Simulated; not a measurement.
# Sr2Rh: scans of the energy surface

This session takes Sr2Rh and sets out to relax the cell, disturb the structure and relax it again and break the symmetry and see whether a relaxation comes back.

Method: DFT PBEsol, scalar-relativistic, plane waves, PAW.

1 further run of the same task is left out (it didn't finish).

## (1) The structure to begin with

It takes space group Fm-3m (No. 225, cubic). The conventional cell has a = 7.302 Å, b = 7.302 Å, c = 7.302 Å, α = 90.00°, β = 90.00°, γ = 90.00°. Around Sr (site symmetry -43m) lie 4 Rh at 3.16 Å. Rh (site symmetry m-3m) has 8 Sr at 3.16 Å as nearest neighbours.

Structure file:

```
Sr Rh
1.0
     0.00000    3.65096    3.65096
     3.65096    0.00000    3.65096
     3.65096    3.65096    0.00000
Sr Rh
2 1
Direct
  0.75000 0.75000 0.75000
  0.25000 0.25000 0.25000
  0.00000 0.00000 0.00000
```

Source of the structure: the Materials Project (structure only).

## (2) A first look at the start

The input, input.yaml:

```yaml
crystal:
  lattice:
    - [0.0, 3.65095511, 3.65095511]
    - [3.65095511, 0.0, 3.65095511]
    - [3.65095511, 3.65095511, 0.0]
  atoms:
    - { symbol: Sr, position: [0.75, 0.75, 0.75] }
    - { symbol: Sr, position: [0.25, 0.25, 0.25] }
    - { symbol: Rh, position: [0.0, 0.0, 0.0] }
basis:
  ecutwfc: 420
kpoints:
  mp_grid: { grid: [4, 4, 4] }
hamiltonian:
  xc: pbesol
scf:
  occupations: { method: gaussian, width: 0.1 }
output:
  forces: true
  stress: true
  eigenvalues: true
```

Launch:

```bash
$ dft run input.yaml --threads 1 --pin off --max-ram 2560MiB --backend cpu --events-out ev --progress --plain --runs-dir out
```

What it wrote, cut to the lines that bear on the results:

```text
Warning: RAYON_NUM_THREADS=1 ignored (pool sized by the plan → 1); use --threads N
[...]
Pseudopotentials: kind: paw
Pseudopotential: Sr, paw, valence charge 10, recommended cutoff 420 eV (normal), Sr.paw
Pseudopotential: Rh, paw, valence charge 17, recommended cutoff 420 eV (normal), Rh.paw
Functional definition: PBEsol
[...]
Crystal: 3 atoms, lattice volume = 97.331 Å³
Basis set: ecut = 420 eV, 1917 PW (Γ), exchange–correlation on 72×72×72 points (8 copies of the dense FFT grid, shifted against one another)
Bands: 23, of which v1, the nominal top of the filled ones, is band 19 counted from 1 (18 counted from 0)
Symmetry: 48 space group operations
Space group: Fm-3m (ITA 225), of the structure as read, at distance tolerance 4.6e-5 Å
[...]
SCF iter   8: F=-13323.347237 eV  HF=-13323.347237 eV  |F-HF|=2.94e-8  |Δ(HF+E_count)|=   2.04e-8  Δρ=5.31e-6  dr2=3.64e-8  ethr=2.70e-10  ⟨swp⟩=7.2  Hψ=780  notcnv=0
[...]
SCF converged after 8 iterations
Free energy (F): -13323.347237 eV
[...]
E sigma→0 (E₀):  -13323.340602 eV
Entropy (-TS):   -0.013269 eV (-4.423 meV/atom)
Fermi energy:    8.384685 eV
[...]
--- Forces (eV/Å), atoms counted from 1 ---
  atom   1  Sr     0.00000000     0.00000000    -0.00000000
  atom   2  Sr     0.00000000    -0.00000000    -0.00000000
  atom   3  Rh    -0.00000000     0.00000000    -0.00000000
[...]
--- Stress (GPa, compression-positive) ---
       -1.472334       0.000000       0.000000
        0.000000      -1.472334       0.000000
        0.000000       0.000000      -1.472334
  P = ⅓ Tr σ = -1.4723 GPa (-14.723 kbar)
--- Band table (eV; the first three rows and the last of 8) ---
[... band rows left out ...]
[...]
```

Wall time 1.4 s (1 thread of Arm Neoverse V2, shared host); peak memory 0.31 GiB.

From the probe: pressure -1.5 GPa, largest force 0.00 eV/Å, gap on this mesh none (metal). The gap decides the next run's mesh: 10×10×10 points.

## (3) The relaxation

Edit input.yaml of step 2 so:

```diff
@@ -12,3 +12,3 @@
 kpoints:
-  mp_grid: { grid: [4, 4, 4] }
+  mp_grid: { grid: [10, 10, 10] }
 hamiltonian:
@@ -21 +21,10 @@
   eigenvalues: true
+  write_density: true
+  write_potential: true
+  elf: true
+  volumetric_format: npy
+relax:
+  adjacent_minimum: "off"
+  f_tol: 0.005
+  max_steps: 80
+  cell: { stress_tol: 0.05 }
```

Launch:

```bash
$ dft run input.yaml --threads 1 --pin off --max-ram 2560MiB --backend cpu --events-out ev --progress --plain --runs-dir out
```

What it wrote:

```text
Warning: RAYON_NUM_THREADS=1 ignored (pool sized by the plan → 1); use --threads N
Engine: dft, aarch64-unknown-linux-gnu
[... 4 set-up lines as earlier in the session ...]
  exchange = pbesol_x
  correlation = pbesol_c
Crystal: 3 atoms, lattice volume = 97.331 Å³
Basis set: ecut = 420 eV, 1917 PW (Γ), exchange–correlation on 72×72×72 points (8 copies of the dense FFT grid, shifted against one another)
Bands: 23, of which v1, the nominal top of the filled ones, is band 19 counted from 1 (18 counted from 0)
[... 2 set-up lines as earlier in the session ...]
k-points: 47 of 1000
Non-local potential: Sr, projectors of the file, l = 0: 3, l = 1: 2, l = 2: 2
Non-local potential: Rh, projectors of the file, l = 0: 3, l = 1: 2, l = 2: 2, l = 3: 1
PAW form: soft (Blöchl's): semilocal exchange-correlation on the pseudo side does not see the compensation charge
PAW frozen core: Sr, regenerated for the run's functional, and the local potential with it (the file was generated under x = pbe(κ = 0.804, μ = 0.2195149727645171), c = pbe(β = 0.06672455060314922))
PAW frozen core: Rh, regenerated for the run's functional, and the local potential with it (the file was generated under x = pbe(κ = 0.804, μ = 0.2195149727645171), c = pbe(β = 0.06672455060314922))
PAW one-centre angular grid: Sr, 110 points (default); XC on 64 Gauss nodes
PAW one-centre angular grid: Rh, 590 points (default); XC on 64 Gauss nodes
Initial density: superposition of atomic densities (neutral atoms: chi_scale 0, normalization atom), corrected by the library's trained network
Initial wavefunctions: pseudopotential atomic-orbital guess
Functional: x = pbesol(κ = 0.804, μ = 0.12345679012345678), c = pbesol(β = 0.046)
SCF iter   1: F=—  HF=-13323.351702 eV  |F-HF|=—  |Δ(HF+E_count)|=         —  Δρ=1.05e-2  dr2=1.55e-1  ethr=1.77e-3  ⟨swp⟩=7.3  Hψ=5914  notcnv=0
preconditioner: auto → Kerker (q_TF=auto, 2.322 Å⁻¹)  [metal: Δε(μ)=0.051 eV  Ē_g=10.823 eV  σ=0.100 eV  W_gap=0.28  n_scr=14 (ndim 8)  ℏωp=18.8 eV  f_vac=0.000  D(μ)=2.89/eV (n_scr^D=14)]
SCF iter   2: F=—  HF=-13323.336708 eV  |F-HF|=—  |Δ(HF+E_count)|=   1.50e-2  Δρ=3.89e-3  dr2=1.89e-2  ethr=4.18e-4  ⟨swp⟩=1.3  Hψ=1473  notcnv=0
SCF iter   3: F=—  HF=-13323.335493 eV  |F-HF|=—  |Δ(HF+E_count)|=   1.21e-3  Δρ=9.26e-4  dr2=3.19e-4  ethr=5.10e-5  ⟨swp⟩=2.0  Hψ=1288  notcnv=0  defer=2
SCF iter   4: F=—  HF=-13323.335568 eV  |F-HF|=—  |Δ(HF+E_count)|=   7.50e-5  Δρ=3.25e-4  dr2=1.80e-4  ethr=8.63e-7  ⟨swp⟩=2.0  Hψ=1903  notcnv=0  defer=2
SCF iter   5: F=—  HF=-13323.335556 eV  |F-HF|=—  |Δ(HF+E_count)|=   1.25e-5  Δρ=4.51e-5  dr2=2.37e-6  ethr=4.87e-7  ⟨swp⟩=2.0  Hψ=1269  notcnv=0  defer=2
SCF iter   6: F=—  HF=-13323.335550 eV  |F-HF|=—  |Δ(HF+E_count)|=   5.55e-6  Δρ=2.20e-5  dr2=5.76e-7  ethr=6.40e-9  ⟨swp⟩=2.0  Hψ=1362  notcnv=0  defer=2
SCF iter   7: F=—  HF=-13323.335550 eV  |F-HF|=—  |Δ(HF+E_count)|=   1.79e-8  Δρ=1.12e-5  dr2=1.57e-7  ethr=1.56e-9  ⟨swp⟩=1.0  Hψ=1079  notcnv=0  defer=2
SCF iter   8: F=-13323.335550 eV  HF=-13323.335550 eV  |F-HF|=6.98e-10  |Δ(HF+E_count)|=   1.91e-8  Δρ=9.19e-7  dr2=1.25e-9  ethr=2.70e-10  ⟨swp⟩=9.9  Hψ=7324  notcnv=0
SCF 1 converged in 8 iterations: F = -13323.335550 eV  dr2 = 1.25e-9
relax step   1: F+E_penalty+E_count = -13323.33555015 eV  Δ(F+E_penalty+E_count) = +0.000e0 eV  max|allowed force component| = 3.084e-18 eV/Å  Δτ_max = 0.0000 Å  P = -1.427 GPa  Ω = 97.331 Å³  (8 SCF iters, dr2 threshold 1.00e-7 eV, accepted)
Crystal: 3 atoms, lattice volume = 93.434 Å³
Basis set: ecut = 420 eV, 1837 PW (Γ), exchange–correlation on 72×72×72 points (8 copies of the dense FFT grid, shifted against one another)
Initial density: handed on by an earlier stage of this run
Initial wavefunctions: those handed on with the density
iter 1 solved again at ethr=2.25e-4 eV; its pass at ethr=3.10e-3 eV (dr2=8.33e-2 eV) is discarded
SCF iter   1: F=—  HF=-13323.364296 eV  |F-HF|=—  |Δ(HF+E_count)|=         —  Δρ=6.77e-3  dr2=7.88e-2  ethr=2.25e-4  ⟨swp⟩=1.0  Hψ=6146  notcnv=0
preconditioner: auto → Kerker (q_TF=auto, 2.338 Å⁻¹)  [metal: Δε(μ)=0.021 eV  Ē_g=10.884 eV  σ=0.100 eV  W_gap=0.12  n_scr=14 (ndim 8)  ℏωp=19.2 eV  f_vac=0.000  D(μ)=2.88/eV (n_scr^D=14)]
SCF iter   2: F=—  HF=-13323.356140 eV  |F-HF|=—  |Δ(HF+E_count)|=   8.16e-3  Δρ=2.05e-3  dr2=7.82e-3  ethr=2.13e-4  ⟨swp⟩=1.6  Hψ=1118  notcnv=0
SCF iter   3: F=—  HF=-13323.355348 eV  |F-HF|=—  |Δ(HF+E_count)|=   7.92e-4  Δρ=5.27e-4  dr2=2.50e-4  ethr=2.11e-5  ⟨swp⟩=2.0  Hψ=1265  notcnv=0
SCF iter   4: F=—  HF=-13323.355319 eV  |F-HF|=—  |Δ(HF+E_count)|=   2.87e-5  Δρ=1.16e-4  dr2=3.12e-5  ethr=6.74e-7  ⟨swp⟩=2.0  Hψ=1899  notcnv=0
SCF iter   5: F=—  HF=-13323.355314 eV  |F-HF|=—  |Δ(HF+E_count)|=   5.37e-6  Δρ=6.75e-5  dr2=9.18e-6  ethr=8.42e-8  ⟨swp⟩=2.2  Hψ=1435  notcnv=0
SCF iter   6: F=-13323.355313 eV  HF=-13323.355313 eV  |F-HF|=1.18e-8  |Δ(HF+E_count)|=   1.33e-6  Δρ=1.11e-5  dr2=1.43e-7  ethr=8.11e-10  ⟨swp⟩=10.3  Hψ=9397  notcnv=0
SCF 2 converged in 6 iterations: F = -13323.355313 eV  dr2 = 1.43e-7
relax step   2: F+E_penalty+E_count = -13323.35531251 eV  Δ(F+E_penalty+E_count) = -1.976e-2 eV  max|allowed force component| = 5.937e-17 eV/Å  Δτ_max = 0.0000 Å  P = -0.136 GPa  Ω = 93.434 Å³  energy of the carried Pulay correction = +2.082e-4 eV  (6 SCF iters, dr2 threshold 3.00e-7 eV, accepted)
Crystal: 3 atoms, lattice volume = 93.041 Å³
iter 1 solved again at ethr=2.04e-6 eV; its pass at ethr=3.10e-3 eV (dr2=7.56e-4 eV) is discarded
SCF iter   1: F=—  HF=-13323.355585 eV  |F-HF|=—  |Δ(HF+E_count)|=         —  Δρ=6.96e-4  dr2=8.15e-4  ethr=2.04e-6  ⟨swp⟩=2.2  Hψ=5640  notcnv=0
preconditioner: auto → Kerker (q_TF=auto, 2.340 Å⁻¹)  [metal: Δε(μ)=0.028 eV  Ē_g=10.906 eV  σ=0.100 eV  W_gap=0.16  n_scr=14 (ndim 8)  ℏωp=19.2 eV  f_vac=0.000  D(μ)=2.87/eV (n_scr^D=14)]
SCF iter   2: F=—  HF=-13323.355499 eV  |F-HF|=—  |Δ(HF+E_count)|=   8.60e-5  Δρ=1.98e-4  dr2=7.03e-5  ethr=2.04e-6  ⟨swp⟩=2.0  Hψ=1209  notcnv=0
SCF iter   3: F=—  HF=-13323.355492 eV  |F-HF|=—  |Δ(HF+E_count)|=   6.96e-6  Δρ=5.43e-5  dr2=3.22e-6  ethr=1.90e-7  ⟨swp⟩=2.0  Hψ=1237  notcnv=0
SCF iter   4: F=—  HF=-13323.355491 eV  |F-HF|=—  |Δ(HF+E_count)|=   1.42e-6  Δρ=1.35e-5  dr2=4.97e-7  ethr=8.69e-9  ⟨swp⟩=2.2  Hψ=1449  notcnv=0
iter 5 did not close the SCF: its close was put off for the readings that it lacked (scf_convergence_deferred on its scf_iter line)
SCF iter   5: F=-13323.355490 eV  HF=-13323.355490 eV  |F-HF|=1.69e-8  |Δ(HF+E_count)|=   8.42e-8  Δρ=5.15e-6  dr2=4.34e-8  ethr=1.34e-9  ⟨swp⟩=2.1  Hψ=1378  notcnv=0
SCF iter   6: F=-13323.355490 eV  HF=-13323.355490 eV  |F-HF|=5.84e-9  |Δ(HF+E_count)|=   8.52e-9  Δρ=2.18e-6  dr2=7.11e-9  ethr=1.17e-10  ⟨swp⟩=7.0  Hψ=7128  notcnv=0
SCF 3 converged in 6 iterations: F = -13323.355490 eV  dr2 = 7.11e-9
relax step   3: F+E_penalty+E_count = -13323.35549046 eV  Δ(F+E_penalty+E_count) = -1.780e-4 eV  max|allowed force component| = 2.082e-17 eV/Å  Δτ_max = 0.0000 Å  P = +0.009 GPa  Ω = 93.041 Å³  energy of the carried Pulay correction = +2.297e-4 eV  (6 SCF iters, dr2 threshold 4.65e-8 eV, accepted)
Initial wavefunctions: pseudopotential atomic-orbital guess (no wavefunctions were taken with the density)
iter 1 solved again at ethr=7.18e-7 eV; its pass at ethr=3.10e-3 eV (dr2=2.66e-4 eV) is discarded
SCF iter   1: F=—  HF=-13323.355231 eV  |F-HF|=—  |Δ(HF+E_count)|=         —  Δρ=4.40e-5  dr2=3.37e-7  ethr=7.18e-7  ⟨swp⟩=3.4  Hψ=9037  notcnv=0
eigensolver tolerance schedule: the retry pair's looser diagonalisation over-reported the residual by 786.56 of it (diagonalisation noise at 0.22 of the residual, at the tolerance the schedule requests for it); recorded, not acted on — ethr = c·dr2/N_el stays at c = 1.0e-1
preconditioner: auto → Kerker (q_TF=auto, 2.340 Å⁻¹)  [metal: Δε(μ)=0.029 eV  Ē_g=10.908 eV  σ=0.100 eV  W_gap=0.16  n_scr=14 (ndim 8)  ℏωp=19.2 eV  f_vac=0.000  D(μ)=2.87/eV (n_scr^D=14)]
SCF iter   2: F=—  HF=-13323.355233 eV  |F-HF|=—  |Δ(HF+E_count)|=   1.91e-6  Δρ=2.12e-5  dr2=6.28e-8  ethr=9.12e-10  ⟨swp⟩=2.8  Hψ=2096  notcnv=0
SCF iter   3: F=—  HF=-13323.355233 eV  |F-HF|=—  |Δ(HF+E_count)|=   3.32e-8  Δρ=6.52e-6  dr2=5.06e-9  ethr=1.70e-10  ⟨swp⟩=2.8  Hψ=1902  notcnv=0
SCF iter   4: F=—  HF=-13323.355233 eV  |F-HF|=—  |Δ(HF+E_count)|=   5.07e-9  Δρ=3.19e-7  dr2=7.04e-11  ethr=1.37e-11  ⟨swp⟩=2.0  Hψ=1920  notcnv=0
iter 5 did not close the SCF: its close was put off for the readings that it lacked (scf_convergence_deferred on its scf_iter line)
SCF iter   5: F=-13323.355233 eV  HF=-13323.355233 eV  |F-HF|=3.64e-12  |Δ(HF+E_count)|=  2.00e-11  Δρ=6.71e-8  dr2=8.07e-12  ethr=1.00e-12  ⟨swp⟩=1.0  Hψ=1083  notcnv=0
SCF iter   6: F=-13323.355233 eV  HF=-13323.355233 eV  |F-HF|=1.82e-12  |Δ(HF+E_count)|=    0.00e0  Δρ=1.73e-8  dr2=7.58e-13  ethr=1.00e-12  ⟨swp⟩=5.2  Hψ=5114  notcnv=0
SCF 4 converged in 6 iterations: F = -13323.355233 eV  dr2 = 7.58e-13
relax step   4: F+E_penalty+E_count = -13323.35523300 eV  Δ(F+E_penalty+E_count) = +2.575e-4 eV  max|allowed force component| = 1.658e-17 eV/Å  Δτ_max = 0.0000 Å  P = +0.011 GPa  Ω = 93.041 Å³  stress off target by 1.14e-2 GPa  SCF on the basis re-selected at this cell (its energy is not comparable with the rows above)  (6 SCF iters)
basis re-selected at this cell: Δ(F+E_penalty+E_count) = +2.575e-4 eV, ΔP = +0.002 GPa vs the last step (what re-selecting the basis moved, of the pressure what is left beyond the Pulay correction that the steps carried, after the strain that the cell walked since its last selection, with what the two solves' SCF thresholds leave and, on support functions, any second-order correction that the steps lacked; it is no measure of the basis error at this ecutwfc). This SCF's stress stands 1.14e-2 GPa from its target on what of the cell is left free (relax.cell.stress_tol is 5.00e-2 GPa) and its largest allowed force component is 1.66e-17 eV/Å (relax.f_tol is 5.00e-3 eV/Å): within both
SCF converged after 6 iterations
Free energy (F): -13323.355233 eV
Harris-Foulkes:  -13323.355233 eV  (|F-HF|=1.82e-12)
Internal energy: -13323.340883 eV  (E = F + TS)
E sigma→0 (E₀):  -13323.348058 eV
Entropy (-TS):   -0.014350 eV (-4.783 meV/atom)
Fermi energy:    8.879972 eV
--- Per-component energies (eV) ---
  E_band       = -458.898130
  E_kinetic    = 1066.601262
  E_local      = -4211.222139  (includes V_loc(G=0)·N_el)
  E_nonlocal   = 769.586359
  E_hartree    = 1437.201403
  E_xc         = -562.552262
  E_vxc        = -599.235773  (∫ρ·V_xc dr)
  E_paw        = -8815.394975  (= ΣΔE_a)
  E_vpaw       = -359.031482  (= ΣTr[D̂ρ^β])
  E_aug_tail   = 0.000861  (compensation charges beyond the density's cutoff)
  E_ewald      = -3008.106287
  E_core_change = 0.544895  (= ΣΔE_core)
  E_smearing   = -0.014350  (= −TS)
  E_closure    = 0.000000  (closes the sum)
  Σ components = -13323.355233   (vs F -13323.355233, Δ=0.00e0)
--- Forces (eV/Å), atoms counted from 1 ---
  atom   1  Sr     0.00000000     0.00000000    -0.00000000
  atom   2  Sr     0.00000000    -0.00000000     0.00000000
  atom   3  Rh    -0.00000000    -0.00000000    -0.00000000
  max |Σ_I F_I| component: 9.25e-18 eV/Å
--- Stress (GPa, compression-positive) ---
        0.011430       0.000000       0.000000
        0.000000       0.011430       0.000000
        0.000000      -0.000000       0.011430
  P = ⅓ Tr σ = 0.0114 GPa (0.114 kbar)
--- Band table (eV; the first three rows and the last of 47) ---
  k-point 0: bands = ["-68.0482", "-36.0145", "-36.0145", "-36.0145", "-26.2321", "-26.1007", "-8.4800", "-8.4800", "-8.4800", "-8.0545", "-8.0545", "-8.0545", "4.9881", "7.2592", "7.2592", "7.7990", "7.7990", "7.7990", "9.5193", "9.5193", "9.5193", "11.6521", "11.6521"]
  k-point 1: bands = ["-68.0482", "-36.0146", "-36.0145", "-36.0145", "-26.2287", "-26.1039", "-8.4713", "-8.4705", "-8.4705", "-8.0712", "-8.0661", "-8.0661", "5.1127", "7.2824", "7.2824", "7.7548", "7.7839", "7.7839", "9.4288", "9.6127", "9.6127", "11.6699", "11.6699"]
  k-point 2: bands = ["-68.0482", "-36.0147", "-36.0145", "-36.0145", "-26.2188", "-26.1130", "-8.4467", "-8.4429", "-8.4429", "-8.1165", "-8.0992", "-8.0992", "5.4687", "7.3448", "7.3448", "7.6591", "7.7466", "7.7466", "9.1899", "9.8730", "9.8730", "11.7378", "11.7378"]
  k-point 46: bands = ["-68.0482", "-36.0149", "-36.0148", "-36.0146", "-26.1706", "-26.1579", "-8.6122", "-8.5748", "-8.3640", "-8.2005", "-7.9916", "-7.9713", "7.1782", "7.2188", "7.3196", "7.6147", "7.6589", "7.8859", "9.0782", "9.9964", "10.2916", "11.6188", "11.8686"]
--- Relaxed structure (3 steps of the walk, 3 accepted, 1 SCFs on fresh bases) ---
  F+E_penalty+E_count = -13323.35523300 eV   max|allowed force component| = 1.658e-17 eV/Å   (the final SCF, on the basis selected at the relaxed cell)
  cell:  # Å, volume = 93.0406 Å³
    - [-2.3566095652142108e-34, 3.5965058205722964, 3.5965058205722964]
    - [3.5965058205722964, 1.0190744065791177e-34, 3.5965058205722964]
    - [3.5965058205722964, 3.5965058205722964, -6.9424443948202424e-34]
  atoms:
    - { symbol: Sr, position: [0.75, 0.75, 0.75] }
    - { symbol: Sr, position: [0.25, 0.25, 0.25] }
    - { symbol: Rh, position: [9.432976093048848e-36, -7.051836496745256e-36, 1.877436989393217e-35] }
```

It took 24 s on 1 thread of Arm Neoverse V2, shared host; peak memory 0.4 GiB.

Step by step:

```csv
step,energy from step 1 (eV/cell),largest force component (eV/Å),pressure (GPa),volume (Å³)
1,0.0000,0.0000,-1.43,97.33
2,-0.0198,0.0000,-0.14,93.43
3,-0.0199,0.0000,0.01,93.04
4,-0.0197,0.0000,0.01,93.04
```

Step 1 is the start. Step 4 repeats the geometry before it on a plane-wave basis chosen anew for that cell, so its energy need not be comparable with the rows above.

Lengths and angles in the start's conventional setting:

|  | before | after | change |
| --- | --- | --- | --- |
| a (Å) | 7.302 | 7.193 | -1.5 % |
| b (Å) | 7.302 | 7.193 | -1.5 % |
| c (Å) | 7.302 | 7.193 | -1.5 % |
| volume (Å³/atom) | 32.44 | 31.01 | -4.4 % |
| shortest distance (Å) | 3.162 | 3.115 | -1.5 % |
| space group (0.01 Å) | Fm-3m | Fm-3m | same |

The run keeps the 48 symmetry operations of the start, so it could not have lowered the symmetry.

Axes a, b and c in the maps are those of this run's conventional cell (a, b, c = 7.193, 7.193, 7.193 Å).

Density in a lattice plane of the grid's cell (edges 7.19 and 7.19 Å, at 0.250 of the third edge), which holds Sr.

Ten even steps from ' ' (0.06 e/Å³) to '@' (2.60 e/Å³):
```
                                                
          ......                  ......        
        ::++**++::              ::++**++::      
      ::##@@@@@@##::          ::##@@@@@@##::    
      --@@%%==%%@@--          --@@%%==%%@@--    
      ::##@@@@@@##::          ::##@@@@@@##::    
        ::++**++::              ::++**++::      
          ......                  ......        
                                                
                                                
                                                
          ......                  ......        
        ::++**++::              ::++**++::      
      ::##@@@@@@##::          ::##@@@@@@##::    
      --@@%%==%%@@--          --@@%%==%%@@--    
      ::##@@@@@@##::          ::##@@@@@@##::    
        ::++**++::              ::++**++::      
          ......                  ......        
                                                
                                                
```
Columns run along the first of these edges and rows up along the second, over one cell in 24 and 20 even steps from the bottom left corner. Atoms in the plane (fractional): Sr at (0.25, 0.75), Sr at (0.75, 0.25), Sr at (0.25, 0.25), Sr at (0.75, 0.75).

ELF in the same plane.

Ten even steps from '0' (0.02) to '9' (0.86):
```
442100000124442100000124
321125652112321125652112
110489998401110489998401
002797579720002797579720
003893039830003893039830
002797579720002797579720
110489998401110489998401
321125652112321125652112
442100000124442100000124
444210001244444210001244
442100000124442100000124
321125652112321125652112
110489998401110489998401
002797579720002797579720
003893039830003893039830
002797579720002797579720
110489998401110489998401
321125652112321125652112
442100000124442100000124
444210001244444210001244
```
Columns run along the first of these edges and rows up along the second, over one cell in 24 and 20 even steps from the bottom left corner. Atoms in the plane (fractional): Sr at (0.25, 0.75), Sr at (0.75, 0.25), Sr at (0.25, 0.25), Sr at (0.75, 0.75).

Both are smooth fields of the valence electrons: close to the nuclei they are not physical.

[end of part 1 of 2]
